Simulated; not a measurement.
# PdAu3: a relaxation, part 2 of 2

Aim: relax the cell and atoms of PdAu3.

DFT LDA, scalar-relativistic, plane waves, PAW.

### Step 4. Full relaxation

The input, input.yaml:

```yaml
crystal:
  lattice:
    - [3.9916006191, 0.0, 0.0]
    - [0.0, 3.9916006191, 0.0]
    - [0.0, 0.0, 3.9916006191]
  atoms:
    - { symbol: Pd, position: [0.0, 0.0, 0.0] }
    - { symbol: Au, position: [0.0, 0.5, 0.5] }
    - { symbol: Au, position: [0.5, 0.0, 0.5] }
    - { symbol: Au, position: [0.5, 0.5, 0.0] }
basis:
  ecutwfc: 420
kpoints:
  mp_grid: { grid: [10, 10, 10] }
hamiltonian:
  xc: lda
scf:
  occupations: { method: gaussian, width: 0.1 }
output:
  forces: true
  stress: true
  eigenvalues: true
relax:
  adjacent_minimum: "off"
  f_tol: 0.005
  max_steps: 80
  cell: { stress_tol: 0.05 }
```

Output, cut to the lines that bear on the results:

```text
Warning: RAYON_NUM_THREADS=1 ignored (pool sized by the plan → 1); use --threads N
[...]
Pseudopotentials: kind: paw
Pseudopotential: Pd, paw, valence charge 18, recommended cutoff 420 eV (normal), Pd.paw
Pseudopotential: Au, paw, valence charge 19, recommended cutoff 420 eV (normal), Au.paw
Functional definition: SPW92
[...]
Crystal: 4 atoms, lattice volume = 63.598 Å³
Basis set: ecut = 420 eV, 1237 PW (Γ)
Bands: 45, of which v1, the nominal top of the filled ones, is band 38 counted from 1 (37 counted from 0)
Symmetry: 48 space group operations
Space group: Pm-3m (ITA 221), of the structure as read, at distance tolerance 4.0e-5 Å
k-points: 56 of 1000
[...]
SCF iter   1: F=—  HF=-45439.766555 eV  |F-HF|=—  |Δ(HF+E_count)|=         —  Δρ=9.87e-3  dr2=4.64e-2  ethr=1.77e-3  ⟨swp⟩=6.1  Hψ=8972  notcnv=0  defer=26
[...]
  atom   2  Au     0.00000000     0.00000000     0.00000000
  atom   3  Au     0.00000000    -0.00000000     0.00000000
  atom   4  Au    -0.00000000    -0.00000000     0.00000000
[...]
--- Stress (GPa, compression-positive) ---
        0.028767       0.000000       0.000000
       -0.000000       0.028767       0.000000
        0.000000       0.000000       0.028767
  P = ⅓ Tr σ = 0.0288 GPa (0.288 kbar)
--- Band table (eV; the first three rows and the last of 56) ---
[...]
--- Relaxed structure (1 steps of the walk, 1 accepted, 1 SCFs on fresh bases) ---
  F+E_penalty+E_count = -45439.75621624 eV   max|allowed force component| = 2.409e-28 eV/Å   (the final SCF, on the basis selected at the relaxed cell)
  cell:  # Å, volume = 63.5977 Å³
    - [3.9916006191, 0.0, 0.0]
    - [0.0, 3.9916006191, 0.0]
    - [0.0, 0.0, 3.9916006191]
  atoms:
    - { symbol: Pd, position: [0.0, 0.0, 0.0] }
    - { symbol: Au, position: [0.0, 0.49999999999999994, 0.49999999999999994] }
    - { symbol: Au, position: [0.49999999999999994, 0.0, 0.49999999999999994] }
    - { symbol: Au, position: [0.49999999999999994, 0.49999999999999994, 0.0] }
```

It took 16 s on 1 thread of an Arm CPU, shared host; peak memory 0.39 GiB.

The steps of the relaxation:

| step | energy from step 1 (eV/cell) | largest force component (eV/Å) | pressure (GPa) | volume (Å³) |
| --- | --- | --- | --- | --- |
| 1 | 0.0000 | 0.0000 | 0.03 | 63.60 |
| 2 | 0.0000 | 0.0000 | 0.03 | 63.60 |

Step 1 is the start. Step 2 repeats the geometry before it on a plane-wave basis chosen anew for that cell, so its energy need not be comparable with the rows above.

|  | before | after | change |
| --- | --- | --- | --- |
| a (Å) | 3.992 | 3.992 | 0.0 % |
| b (Å) | 3.992 | 3.992 | 0.0 % |
| c (Å) | 3.992 | 3.992 | 0.0 % |
| volume (Å³/atom) | 15.90 | 15.90 | 0.0 % |
| shortest distance (Å) | 2.822 | 2.822 | 0.0 % |
| space group (0.01 Å) | Pm-3m | Pm-3m | same |

Forces and stress were held to the start's 48 operations: a distortion of lower symmetry was not tested.

### Step 5. Results

The summary covers parts 1 to 2. Changes of volume or cell count from the first structure of part 1.

| quantity | value |
| --- | --- |
| relaxed cell | a = 3.992 Å, b = 3.992 Å, c = 3.992 Å, α = 90.00°, β = 90.00°, γ = 90.00° |
| space group (0.01 Å) | Pm-3m (No. 221) |
| volume | 15.90 Å³/atom |
| formation energy (elements from runs with the same settings, not shown) | -0.08 eV/atom |
| gap on the mesh | none (metal) |

In words: The cell shrank by 5.7 % in volume on relaxing. Spin-orbit coupling is left out for Au.
